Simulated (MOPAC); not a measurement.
**C7H14 (cycloheptane): MNDOD**

Aim: the adiabatic ionisation energy of C7H14 (cycloheptane) at MNDOD, from 2 runs. 

Program for the calculation: MOPAC 23.2.5.

9 further runs of the same task are left out: 9 set aside as unsound or not needed.

**Experimental background.**

From CRC Handbook of Chemistry and Physics, for the gas at 298.15 K: heat of formation -28.2 kcal/mol.

The results are compared with them further down.

## Step 1: Starting point

C7H14 has 21 atoms, charge 0, and is taken as a singlet. SMILES: `C1CCCCCC1`. All atoms were displaced at random from a relaxed shape. The run starts from this shape.

Some bond lengths: C1–C2 1.538 Å, C2–C3 1.529 Å, C3–C4 1.530 Å, C4–C5 1.522 Å, C5–C6 1.521 Å, C1–C7 1.548 Å, C6–C7 1.529 Å, C1–H8 1.089 Å, C1–H9 1.066 Å, C2–H10 1.107 Å, C2–H11 1.080 Å, C3–H12 1.078 Å, C3–H13 1.097 Å, C4–H14 1.111 Å, C4–H15 1.105 Å, C5–H16 1.077 Å. Some angles: C1–C2–C3 114.7°, C2–C1–C7 112.2°, C2–C3–C4 114.6°, C3–C4–C5 113.5°, C4–C5–C6 115.6°, C5–C6–C7 115.3°, C1–C7–C6 115.7°, C1–C2–H10 107.9°, C1–C2–H11 108.2°, C3–C2–H10 107.5°.

## Step 2: A geometry optimisation at MNDOD

run.mop

```
CYCLES=300 DISP GNORM=0.05 PRECISE SINGLET GRADIENTS MNDOD AUX(PRECISION=9) THREADS=1
MNDOD optimise

C      1.318722 1     0.729943 1     0.480858 1
C      1.596549 1    -0.592032 1    -0.253459 1
C      0.495506 1    -1.644206 1    -0.113208 1
C     -0.895643 1    -1.171231 1    -0.538523 1
C     -1.528732 1    -0.190169 1     0.438169 1
C     -1.212268 1     1.276721 1     0.192066 1
C      0.228527 1     1.573078 1    -0.224672 1
H      0.999607 1     0.541102 1     1.505085 1
H      2.219871 1     1.298324 1     0.498178 1
H      2.525016 1    -1.024830 1     0.165365 1
H      1.763929 1    -0.370051 1    -1.297124 1
H      0.762517 1    -2.517086 1    -0.686832 1
H      0.425787 1    -1.965629 1     0.933682 1
H     -0.848926 1    -0.722032 1    -1.553724 1
H     -1.528439 1    -2.072083 1    -0.630081 1
H     -2.600544 1    -0.284902 1     0.397809 1
H     -1.240327 1    -0.477106 1     1.464589 1
H     -1.868126 1     1.670833 1    -0.561724 1
H     -1.427988 1     1.839420 1     1.083442 1
H      0.366397 1     1.413585 1    -1.310958 1
H      0.436475 1     2.628506 1    -0.044857 1
```

Launch:

```bash
$ mopac run.mop
```

run.out:

```text
MOPAC v23.2.5
MNDOD CALCULATION RESULTS

 *  MNDOD      - The MNDOD Hamiltonian to be used
 *  SINGLET    - SPIN STATE DEFINED AS A SINGLET
 *  PRECISE    - TIGHTER CRITERIA TO BE USED
 *  THREADS=1  - MULTI-THREADING NOT USED
 *  CYCLES=    - DO A MAXIMUM OF 300 STEPS
 *  GNORM      - EXIT WHEN GRADIENT NORM DROPS BELOW 0.050
 *  AUX        - OUTPUT AUXILIARY INFORMATION
 *  GRADIENTS  - ALL GRADIENTS TO BE PRINTED
 *  DISP       - PRINT DISPERSION AND HYDROGEN BOND ENERGIES
CYCLES=300 DISP GNORM=0.05 PRECISE SINGLET GRADIENTS MNDOD AUX(PRECISION=9) THREADS=1
 MNDOD optimise

   ATOM   CHEMICAL          X               Y               Z
  NUMBER   SYMBOL      (ANGSTROMS)     (ANGSTROMS)     (ANGSTROMS)

     1       C          1.31872200  *   0.72994300  *   0.48085800  *
     2       C          1.59654900  *  -0.59203200  *  -0.25345900  *
     3       C          0.49550600  *  -1.64420600  *  -0.11320800  *
     4       C         -0.89564300  *  -1.17123100  *  -0.53852300  *
     5       C         -1.52873200  *  -0.19016900  *   0.43816900  *
     6       C         -1.21226800  *   1.27672100  *   0.19206600  *
     7       C          0.22852700  *   1.57307800  *  -0.22467200  *
     8       H          0.99960700  *   0.54110200  *   1.50508500  *
     9       H          2.21987100  *   1.29832400  *   0.49817800  *
    10       H          2.52501600  *  -1.02483000  *   0.16536500  *
[... 7 lines of this table left out ...]
    18       H         -1.86812600  *   1.67083300  *  -0.56172400  *
    19       H         -1.42798800  *   1.83942000  *   1.08344200  *
    20       H          0.36639700  *   1.41358500  *  -1.31095800  *
    21       H          0.43647500  *   2.62850600  *  -0.04485700  *

          CARTESIAN COORDINATES

    NO.       ATOM           X           Y           Z

     1         C          1.3187      0.7299      0.4809
     2         C          1.5965     -0.5920     -0.2535
     3         C          0.4955     -1.6442     -0.1132
     4         C         -0.8956     -1.1712     -0.5385
     5         C         -1.5287     -0.1902      0.4382
     6         C         -1.2123      1.2767      0.1921
     7         C          0.2285      1.5731     -0.2247
     8         H          0.9996      0.5411      1.5051
     9         H          2.2199      1.2983      0.4982
    10         H          2.5250     -1.0248      0.1654
[... 7 lines of this table left out ...]
    18         H         -1.8681      1.6708     -0.5617
    19         H         -1.4280      1.8394      1.0834
    20         H          0.3664      1.4136     -1.3110
    21         H          0.4365      2.6285     -0.0449

           Empirical Formula: C7 H14  =    21 atoms

      MOLECULAR POINT GROUP   :   C2

 SINGLET STATE CALCULATION

      RHF CALCULATION, NO. OF DOUBLY OCCUPIED LEVELS = 21

          Geometry optimization using EF

          DIAGONAL MATRIX USED AS START HESSIAN

 CYCLE:     1 TIME:   0.000 TIME LEFT:  2.00D  GRAD.:   123.560 HEAT: -23.79484
 CYCLE:     2 TIME:   0.008 TIME LEFT:  2.00D  GRAD.:    73.600 HEAT: -27.95089
 CYCLE:     3 TIME:   0.000 TIME LEFT:  2.00D  GRAD.:    37.850 HEAT: -29.61586
 CYCLE:     4 TIME:   0.008 TIME LEFT:  2.00D  GRAD.:    31.018 HEAT: -30.16330
 CYCLE:     5 TIME:   0.000 TIME LEFT:  2.00D  GRAD.:    30.488 HEAT: -30.76075
 CYCLE:     6 TIME:   0.000 TIME LEFT:  2.00D  GRAD.:    46.954 HEAT: -30.85887
 CYCLE:     7 TIME:   0.008 TIME LEFT:  2.00D  GRAD.:    25.254 HEAT: -31.44419
 CYCLE:     8 TIME:   0.000 TIME LEFT:  2.00D  GRAD.:    17.752 HEAT: -31.65839
 CYCLE:     9 TIME:   0.000 TIME LEFT:  2.00D  GRAD.:    19.631 HEAT: -31.85062
 CYCLE:    10 TIME:   0.008 TIME LEFT:  2.00D  GRAD.:    26.046 HEAT: -32.06182
 CYCLE:    11 TIME:   0.000 TIME LEFT:  2.00D  GRAD.:    37.840 HEAT: -32.17456
 CYCLE:    12 TIME:   0.008 TIME LEFT:  2.00D  GRAD.:    32.747 HEAT: -32.37845
 CYCLE:    13 TIME:   0.000 TIME LEFT:  2.00D  GRAD.:    26.459 HEAT: -32.57380
 CYCLE:    14 TIME:   0.000 TIME LEFT:  2.00D  GRAD.:    32.032 HEAT: -32.60138
 CYCLE:    15 TIME:   0.000 TIME LEFT:  2.00D  GRAD.:    29.706 HEAT: -32.71202
 CYCLE:    16 TIME:   0.008 TIME LEFT:  2.00D  GRAD.:    18.112 HEAT: -32.94992
 CYCLE:    17 TIME:   0.000 TIME LEFT:  2.00D  GRAD.:    19.686 HEAT: -32.98021
 CYCLE:    18 TIME:   0.000 TIME LEFT:  2.00D  GRAD.:     9.659 HEAT: -33.12651
 CYCLE:    19 TIME:   0.008 TIME LEFT:  2.00D  GRAD.:    18.624 HEAT: -33.14021
 CYCLE:    20 TIME:   0.000 TIME LEFT:  2.00D  GRAD.:     9.859 HEAT: -33.27741
 CYCLE:    21 TIME:   0.008 TIME LEFT:  2.00D  GRAD.:    14.742 HEAT: -33.27933
 CYCLE:    22 TIME:   0.000 TIME LEFT:  2.00D  GRAD.:     7.603 HEAT: -33.35099
 CYCLE:    23 TIME:   0.000 TIME LEFT:  2.00D  GRAD.:    12.226 HEAT: -33.36578
 CYCLE:    24 TIME:   0.008 TIME LEFT:  2.00D  GRAD.:     5.932 HEAT: -33.42693
 CYCLE:    25 TIME:   0.000 TIME LEFT:  2.00D  GRAD.:     7.799 HEAT: -33.45297
 CYCLE:    26 TIME:   0.000 TIME LEFT:  2.00D  GRAD.:     2.981 HEAT: -33.48199
 CYCLE:    27 TIME:   0.000 TIME LEFT:  2.00D  GRAD.:     6.025 HEAT: -33.48485
 CYCLE:    28 TIME:   0.008 TIME LEFT:  2.00D  GRAD.:     3.273 HEAT: -33.50110
 CYCLE:    29 TIME:   0.000 TIME LEFT:  2.00D  GRAD.:     4.131 HEAT: -33.51399
 CYCLE:    30 TIME:   0.000 TIME LEFT:  2.00D  GRAD.:     3.294 HEAT: -33.52613
 CYCLE:    31 TIME:   0.008 TIME LEFT:  2.00D  GRAD.:     2.209 HEAT: -33.53359
 CYCLE:    32 TIME:   0.000 TIME LEFT:  2.00D  GRAD.:     1.724 HEAT: -33.53867
 CYCLE:    33 TIME:   0.000 TIME LEFT:  2.00D  GRAD.:     1.979 HEAT: -33.54320
 CYCLE:    34 TIME:   0.000 TIME LEFT:  2.00D  GRAD.:     2.188 HEAT: -33.55000
 CYCLE:    35 TIME:   0.008 TIME LEFT:  2.00D  GRAD.:     2.138 HEAT: -33.55679
 CYCLE:    36 TIME:   0.000 TIME LEFT:  2.00D  GRAD.:     2.353 HEAT: -33.56697
 CYCLE:    37 TIME:   0.000 TIME LEFT:  2.00D  GRAD.:     2.541 HEAT: -33.57533
 CYCLE:    38 TIME:   0.000 TIME LEFT:  2.00D  GRAD.:     2.143 HEAT: -33.58098
 CYCLE:    39 TIME:   0.008 TIME LEFT:  2.00D  GRAD.:     1.637 HEAT: -33.58658
 CYCLE:    40 TIME:   0.000 TIME LEFT:  2.00D  GRAD.:     1.559 HEAT: -33.59259
 CYCLE:    41 TIME:   0.000 TIME LEFT:  2.00D  GRAD.:     1.283 HEAT: -33.59610
 CYCLE:    42 TIME:   0.008 TIME LEFT:  2.00D  GRAD.:     0.826 HEAT: -33.59761
 CYCLE:    43 TIME:   0.000 TIME LEFT:  2.00D  GRAD.:     0.568 HEAT: -33.59845
 CYCLE:    44 TIME:   0.000 TIME LEFT:  2.00D  GRAD.:     0.465 HEAT: -33.59903
 CYCLE:    45 TIME:   0.008 TIME LEFT:  2.00D  GRAD.:     0.345 HEAT: -33.59926
 CYCLE:    46 TIME:   0.000 TIME LEFT:  2.00D  GRAD.:     0.199 HEAT: -33.59940
 CYCLE:    47 TIME:   0.000 TIME LEFT:  2.00D  GRAD.:     0.154 HEAT: -33.59947
 CYCLE:    48 TIME:   0.000 TIME LEFT:  2.00D  GRAD.:     0.112 HEAT: -33.59951
 CYCLE:    49 TIME:   0.008 TIME LEFT:  2.00D  GRAD.:     0.086 HEAT: -33.59954
 CYCLE:    50 TIME:   0.000 TIME LEFT:  2.00D  GRAD.:     0.069 HEAT: -33.59955
 CYCLE:    51 TIME:   0.000 TIME LEFT:  2.00D  GRAD.:     0.060 HEAT: -33.59956
 CYCLE:    52 TIME:   0.000 TIME LEFT:  2.00D  GRAD.:     0.047 HEAT: -33.59956

     GRADIENT =  0.04702 IS LESS THAN CUTOFF =  0.05000

 -------------------------------------------------------------------------------
 CYCLES=300 DISP GNORM=0.05 PRECISE SINGLET GRADIENTS MNDOD AUX(PRECISION=9) THREADS=1
 MNDOD optimise

     GEOMETRY OPTIMISED USING EIGENVECTOR FOLLOWING (EF).
     SCF FIELD WAS ACHIEVED

                              MNDOD CALCULATION

          FINAL HEAT OF FORMATION =        -33.59956 KCAL/MOL =    -140.58057 KJ/MOL

          TOTAL ENERGY            =     -25255.29772 KCAL/MOL = ELECTRONIC ENERGY + CORE-CORE REPULSION
          ENERGY OF ATOMS         =      25221.69816 KCAL/MOL
                              SUM =        -33.59956 KCAL/MOL
          DISPERSION ENERGY       =          0.00000 KCAL/MOL
                              SUM =        -33.59956 KCAL/MOL = FINAL HEAT OF FORMATION

          TOTAL ENERGY            =      -1095.15189 EV
          ELECTRONIC ENERGY       =      -5469.97723 EV
          CORE-CORE REPULSION     =       4374.82534 EV
          COSMO AREA              =        150.07 SQUARE ANGSTROMS
          COSMO VOLUME            =        151.22 CUBIC ANGSTROMS

          GRADIENT NORM           =          0.04702          =       0.01026 PER ATOM
          IONIZATION POTENTIAL    =         11.815568 EV
          HOMO LUMO ENERGIES (EV) =        -11.816  3.190
          NO. OF FILLED LEVELS    =         21
          MOLECULAR WEIGHT        =         98.1876         POINT GROUP:  C2

          MOLECULAR DIMENSIONS (Angstroms)

            Atom       Atom       Distance
            H    21    H    12     5.30930
            H    16    H    10     5.18690
            H    20    H    17     3.07435

          SCF CALCULATIONS        =         62

          WALL-CLOCK TIME         =      0.141 SECONDS
          COMPUTATION TIME        =      0.135 SECONDS

       FINAL  POINT  AND  DERIVATIVES

   PARAMETER     ATOM    TYPE            VALUE        GRADIENT
      1          1  C    CARTESIAN X     1.374985      0.001173  KCAL/ANGSTROM
      2          1  C    CARTESIAN Y     0.759959      0.001253  KCAL/ANGSTROM
      3          1  C    CARTESIAN Z     0.430285      0.001406  KCAL/ANGSTROM
      4          2  C    CARTESIAN X     1.603915     -0.007545  KCAL/ANGSTROM
      5          2  C    CARTESIAN Y    -0.597959      0.002996  KCAL/ANGSTROM
      6          2  C    CARTESIAN Z    -0.255003      0.001172  KCAL/ANGSTROM
      7          3  C    CARTESIAN X     0.500830     -0.007230  KCAL/ANGSTROM
      8          3  C    CARTESIAN Y    -1.656760     -0.001668  KCAL/ANGSTROM
      9          3  C    CARTESIAN Z    -0.097142     -0.001768  KCAL/ANGSTROM
     10          4  C    CARTESIAN X    -0.924643      0.005091  KCAL/ANGSTROM
     11          4  C    CARTESIAN Y    -1.249525      0.004720  KCAL/ANGSTROM
     12          4  C    CARTESIAN Z    -0.507017     -0.003196  KCAL/ANGSTROM
     13          5  C    CARTESIAN X    -1.604458      0.008181  KCAL/ANGSTROM
     14          5  C    CARTESIAN Y    -0.193382      0.000738  KCAL/ANGSTROM
     15          5  C    CARTESIAN Z     0.379842      0.003396  KCAL/ANGSTROM
     16          6  C    CARTESIAN X    -1.201137      0.004956  KCAL/ANGSTROM
     17          6  C    CARTESIAN Y     1.279546     -0.000283  KCAL/ANGSTROM
     18          6  C    CARTESIAN Z     0.189983     -0.001760  KCAL/ANGSTROM
     19          7  C    CARTESIAN X     0.255291      0.007865  KCAL/ANGSTROM
     20          7  C    CARTESIAN Y     1.632533      0.001184  KCAL/ANGSTROM
     21          7  C    CARTESIAN Z    -0.160507     -0.006035  KCAL/ANGSTROM
     22          8  H    CARTESIAN X     1.210284      0.007170  KCAL/ANGSTROM
     23          8  H    CARTESIAN Y     0.612085     -0.000146  KCAL/ANGSTROM
     24          8  H    CARTESIAN Z     1.521605     -0.000152  KCAL/ANGSTROM
     25          9  H    CARTESIAN X     2.327459      0.000264  KCAL/ANGSTROM
     26          9  H    CARTESIAN Y     1.337007      0.004613  KCAL/ANGSTROM
     27          9  H    CARTESIAN Z     0.351137      0.003367  KCAL/ANGSTROM
     28         10  H    CARTESIAN X     2.546119     -0.015659  KCAL/ANGSTROM
     29         10  H    CARTESIAN Y    -1.031130      0.004662  KCAL/ANGSTROM
     30         10  H    CARTESIAN Z     0.157701      0.000864  KCAL/ANGSTROM
     31         11  H    CARTESIAN X     1.802553     -0.007631  KCAL/ANGSTROM
     32         11  H    CARTESIAN Y    -0.435152     -0.003278  KCAL/ANGSTROM
     33         11  H    CARTESIAN Z    -1.339724     -0.003566  KCAL/ANGSTROM
     34         12  H    CARTESIAN X     0.792065      0.003926  KCAL/ANGSTROM
     35         12  H    CARTESIAN Y    -2.539442     -0.001913  KCAL/ANGSTROM
     36         12  H    CARTESIAN Z    -0.715032      0.000569  KCAL/ANGSTROM
     37         13  H    CARTESIAN X     0.491820     -0.001525  KCAL/ANGSTROM
     38         13  H    CARTESIAN Y    -2.022005     -0.004070  KCAL/ANGSTROM
     39         13  H    CARTESIAN Z     0.956002      0.000577  KCAL/ANGSTROM
     40         14  H    CARTESIAN X    -0.934797      0.003593  KCAL/ANGSTROM
     41         14  H    CARTESIAN Y    -0.920759     -0.005575  KCAL/ANGSTROM
     42         14  H    CARTESIAN Z    -1.570881     -0.000490  KCAL/ANGSTROM
     43         15  H    CARTESIAN X    -1.555316     -0.012498  KCAL/ANGSTROM
     44         15  H    CARTESIAN Y    -2.170241      0.010974  KCAL/ANGSTROM
     45         15  H    CARTESIAN Z    -0.476538      0.002317  KCAL/ANGSTROM
     46         16  H    CARTESIAN X    -2.704428     -0.000565  KCAL/ANGSTROM
     47         16  H    CARTESIAN Y    -0.259598     -0.008606  KCAL/ANGSTROM
     48         16  H    CARTESIAN Z     0.200661      0.005880  KCAL/ANGSTROM
     49         17  H    CARTESIAN X    -1.467188      0.010919  KCAL/ANGSTROM
     50         17  H    CARTESIAN Y    -0.470484     -0.003030  KCAL/ANGSTROM
     51         17  H    CARTESIAN Z     1.451058      0.000606  KCAL/ANGSTROM
     52         18  H    CARTESIAN X    -1.847296     -0.001261  KCAL/ANGSTROM
     53         18  H    CARTESIAN Y     1.719829     -0.009717  KCAL/ANGSTROM
     54         18  H    CARTESIAN Z    -0.606334     -0.004815  KCAL/ANGSTROM
     55         19  H    CARTESIAN X    -1.476478     -0.007895  KCAL/ANGSTROM
     56         19  H    CARTESIAN Y     1.819094     -0.001481  KCAL/ANGSTROM
     57         19  H    CARTESIAN Z     1.127317     -0.003271  KCAL/ANGSTROM
     58         20  H    CARTESIAN X     0.362226      0.018363  KCAL/ANGSTROM
     59         20  H    CARTESIAN Y     1.663758      0.011539  KCAL/ANGSTROM
     60         20  H    CARTESIAN Z    -1.269910      0.002321  KCAL/ANGSTROM
     61         21  H    CARTESIAN X     0.430897     -0.009693  KCAL/ANGSTROM
     62         21  H    CARTESIAN Y     2.681645     -0.002914  KCAL/ANGSTROM
     63         21  H    CARTESIAN Z     0.178517      0.002577  KCAL/ANGSTROM

   ATOM   CHEMICAL          X               Y               Z
  NUMBER   SYMBOL      (ANGSTROMS)     (ANGSTROMS)     (ANGSTROMS)

     1       C          1.37498465  *   0.75995891  *   0.43028459  *
     2       C          1.60391531  *  -0.59795918  *  -0.25500329  *
     3       C          0.50082997  *  -1.65675992  *  -0.09714230  *
     4       C         -0.92464286  *  -1.24952526  *  -0.50701731  *
     5       C         -1.60445754  *  -0.19338220  *   0.37984206  *
     6       C         -1.20113707  *   1.27954615  *   0.18998316  *
     7       C          0.25529148  *   1.63253327  *  -0.16050678  *
     8       H          1.21028382  *   0.61208542  *   1.52160543  *
     9       H          2.32745902  *   1.33700672  *   0.35113749  *
    10       H          2.54611917  *  -1.03112964  *   0.15770055  *
[... 7 lines of this table left out ...]
    18       H         -1.84729602  *   1.71982856  *  -0.60633439  *
    19       H         -1.47647817  *   1.81909352  *   1.12731687  *
    20       H          0.36222618  *   1.66375835  *  -1.26991021  *
    21       H          0.43089697  *   2.68164480  *   0.17851713  *

                             CARTESIAN COORDINATES

   1    C        1.374984653     0.759958907     0.430284590
   2    C        1.603915311    -0.597959182    -0.255003291
   3    C        0.500829970    -1.656759919    -0.097142297
   4    C       -0.924642863    -1.249525259    -0.507017309
   5    C       -1.604457535    -0.193382197     0.379842063
   6    C       -1.201137068     1.279546145     0.189983165
   7    C        0.255291480     1.632533273    -0.160506780
   8    H        1.210283816     0.612085418     1.521605432
   9    H        2.327459019     1.337006723     0.351137491
  10    H        2.546119166    -1.031129641     0.157700545
[... 7 lines of this table left out ...]
  18    H       -1.847296021     1.719828557    -0.606334390
  19    H       -1.476478174     1.819093516     1.127316866
  20    H        0.362226185     1.663758349    -1.269910215
  21    H        0.430896973     2.681644801     0.178517129

           Empirical Formula: C7 H14  =    21 atoms

      MOLECULAR POINT GROUP   :   C2

                  EIGENVALUES
 -40.94931 -35.06492 -34.97645 -26.65479 -26.61357 -21.10461 -20.53427 -16.16425
 -15.75551 -15.50592 -15.00212 -14.12345 -14.03931 -13.50033 -13.43892 -12.47556
 -12.42747 -12.10338 -11.93726 -11.81661 -11.81557   3.19037   3.40145   3.42116
   3.67801   3.68144   3.76853   3.79144   4.12018   4.33051   4.59378   4.63339
   4.66751   4.66782   4.92137   5.41681   5.48185   5.49082   5.66751   5.74737
   5.75532   5.77310

              NET ATOMIC CHARGES AND DIPOLE CONTRIBUTIONS

  ATOM NO.   TYPE          CHARGE      No. of ELECS.   s-Pop       p-Pop
    1          C          -0.005849        4.0058     1.21864     2.78721
    2          C          -0.007102        4.0071     1.21908     2.78802
    3          C          -0.007099        4.0071     1.21908     2.78802
    4          C          -0.005895        4.0059     1.21864     2.78726
    5          C          -0.005755        4.0058     1.21917     2.78659
    6          C          -0.005250        4.0053     1.21954     2.78571
    7          C          -0.005729        4.0057     1.21919     2.78654
    8          H           0.006463        0.9935     0.99354
    9          H           0.001647        0.9984     0.99835
   10          H           0.002026        0.9980     0.99797
[... 7 lines of this table left out ...]
   18          H           0.001701        0.9983     0.99830
   19          H           0.001668        0.9983     0.99833
   20          H           0.003474        0.9965     0.99653
   21          H           0.001536        0.9985     0.99846
 DIPOLE           X         Y         Z       TOTAL
 POINT-CHG.     0.017    -0.019    -0.003     0.025
 HYBRID        -0.009     0.010     0.001     0.014
 SUM            0.007    -0.008    -0.001     0.011

          ATOMIC ORBITAL ELECTRON POPULATIONS

     Atom    s        px        py        pz
    1  C   1.21864   0.92952   0.92619   0.93150
    2  C   1.21908   0.93247   0.92515   0.93040
    3  C   1.21908   0.92458   0.93319   0.93026
    4  C   1.21864   0.92716   0.92889   0.93121
    5  C   1.21917   0.93276   0.92269   0.93114
    6  C   1.21954   0.92816   0.92872   0.92882
    7  C   1.21919   0.92228   0.93315   0.93110
    8  H   0.99354
    9  H   0.99835
   10  H   0.99797
   11  H   0.99555
   12  H   0.99796
   13  H   0.99556
   14  H   0.99354
   15  H   0.99833
   16  H   0.99844
   17  H   0.99646
   18  H   0.99830
   19  H   0.99833
   20  H   0.99653
   21  H   0.99846

 *                    *
 * JOB ENDED NORMALLY *
 *                    *

 TOTAL JOB TIME:             0.14 SECONDS

 == MOPAC DONE ==
```

Run time: 0.16 s. Hardware: 1 thread of Intel Xeon 6975P-C (Granite Rapids), shared host.

Steps, from the record of the run:

```csv
step,energy from the first frame kept (eV),largest force (eV/Å)
0,0.0000,1.9540
3,-0.2762,0.5039
6,-0.3317,0.5454
9,-0.3585,0.5536
12,-0.3807,0.4705
15,-0.3970,0.3580
18,-0.4053,0.3714
21,-0.4144,0.1148
24,-0.4188,0.1667
27,-0.4209,0.0611
30,-0.4223,0.0518
33,-0.4230,0.0337
36,-0.4241,0.0437
39,-0.4249,0.0264
42,-0.4251,0.0069
45,-0.4252,0.0033
48,-0.4252,0.0014
51,-0.4252,0.0009
```

After the run. Some bond lengths: C1–C2 1.538 Å, C2–C3 1.537 Å, C3–C4 1.538 Å, C4–C5 1.538 Å, C5–C6 1.539 Å, C1–C7 1.538 Å, C6–C7 1.539 Å, C1–H8 1.114 Å, C1–H9 1.116 Å, C2–H10 1.116 Å, C2–H11 1.115 Å, C3–H12 1.116 Å, C3–H13 1.115 Å, C4–H14 1.114 Å, C4–H15 1.116 Å, C5–H16 1.116 Å. Some angles: C1–C2–C3 117.1°, C2–C1–C7 116.0°, C2–C3–C4 117.1°, C3–C4–C5 116.0°, C4–C5–C6 118.1°, C5–C6–C7 119.7°, C1–C7–C6 118.1°, C1–C2–H10 107.7°, C1–C2–H11 109.3°, C3–C2–H10 107.5°.

(Part 1 of 2 ends here.)
